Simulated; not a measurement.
**Se: a trial structure relaxed**

Where does Se go from the start given, structure reported for this formula (P3_121, No. 152)?

Computed with an electronic-structure code (DFT r2SCAN, scalar-relativistic, plane waves, PAW, unless a step's input says otherwise).

**1. Starting point**

It takes space group P3_121 (No. 152, trigonal). Conventional cell: a = 4.366 Å, b = 4.366 Å, c = 4.954 Å, α = 90.00°, β = 90.00°, γ = 120.00°. Se (site symmetry 2) has 2 Se at 2.37 Å as nearest neighbours.

Coordinates:

```
Se
1.0
     4.36620    0.00000    0.00000
    -2.18310    3.78124    0.00000
     0.00000    0.00000    4.95360
Se
3
Direct
  0.22540 0.00000 0.33333
  0.00000 0.22540 0.66667
  0.77460 0.77460 0.00000
```

**2. Probe: one point at the start**

The input, input.yaml:

```yaml
crystal:
  lattice:
    - [4.3661999489, 0.0, 0.0]
    - [-2.1830999745, 3.7812400738, 0.0]
    - [0.0, 0.0, 4.9536]
  atoms:
    - { symbol: Se, position: [0.2254, 0.0, 0.3333333333] }
    - { symbol: Se, position: [0.0, 0.2254, 0.6666666667] }
    - { symbol: Se, position: [0.7746, 0.7746, 0.0] }
basis:
  ecutwfc: 500
kpoints:
  mp_grid: { grid: [6, 6, 4] }
hamiltonian:
  xc: r2scan
scf:
  occupations: { method: gaussian, width: 0.1 }
  lower_state_search: "off"
output:
  forces: true
  stress: true
  eigenvalues: true
```

What it wrote, shortened:

```text
Warning: RAYON_NUM_THREADS=1 ignored (pool sized by the plan → 1); use --threads N
[...]
Pseudopotentials: kind: paw
Pseudopotential: Se, paw, valence charge 16, recommended cutoff 500 eV (meta_gga), Se.paw
Functional definition: r2SCAN
[...]
Crystal: 3 atoms, lattice volume = 81.782 Å³
Basis set: ecut = 500 eV, 2017 PW (Γ), exchange–correlation on 128×128×160 points (64 copies of the dense FFT grid, shifted against one another)
Bands: 29, of which v1, the nominal top of the filled ones, is band 24 counted from 1 (23 counted from 0)
Symmetry: 6 space group operations
Space group: P3121 (ITA 152), of the structure as read, at distance tolerance 4.3e-5 Å
k-points: 24 of 144 (time reversal used)
[...]
SCF iter   6: F=-16434.361884 eV  HF=-16434.361884 eV  |F-HF|=7.00e-9  |Δ(HF+E_count)|=   2.09e-7  Δρ=3.32e-6  dr2=6.50e-9  dr2_τ=2.50e-10  ethr=2.08e-10  ⟨swp⟩=8.3  Hψ=3169  notcnv=0
[...]
SCF converged after 6 iterations
Free energy (F): -16434.361884 eV
[...]
E sigma→0 (E₀):  -16434.361884 eV
Fermi energy:    7.277873 eV
[...]
--- Forces (eV/Å), atoms counted from 1 ---
  atom   1  Se     0.05442295     0.00000000    -0.00000000
  atom   2  Se    -0.02721147     0.04713165    -0.00000000
  atom   3  Se    -0.02721147    -0.04713165    -0.00000000
[...]
--- Stress (GPa, compression-positive) ---
        1.056725       0.000000       0.000000
       -0.000000       1.056725      -0.000000
        0.000000      -0.000000       1.927599
  P = ⅓ Tr σ = 1.3470 GPa (13.470 kbar)
--- Band table (eV; the first three rows and the last of 24) ---
[...]
```

Run time: 13 s. Hardware: 1 thread of an Arm CPU, shared host; peak memory 0.46 GiB.

Read-out: pressure 1.3 GPa, largest force 0.05 eV/Å, gap on this mesh 1.27 eV. By this gap the next run takes a mesh of 9×9×6 and a smearing of 0.02 eV.

[end of part 1 of 3]
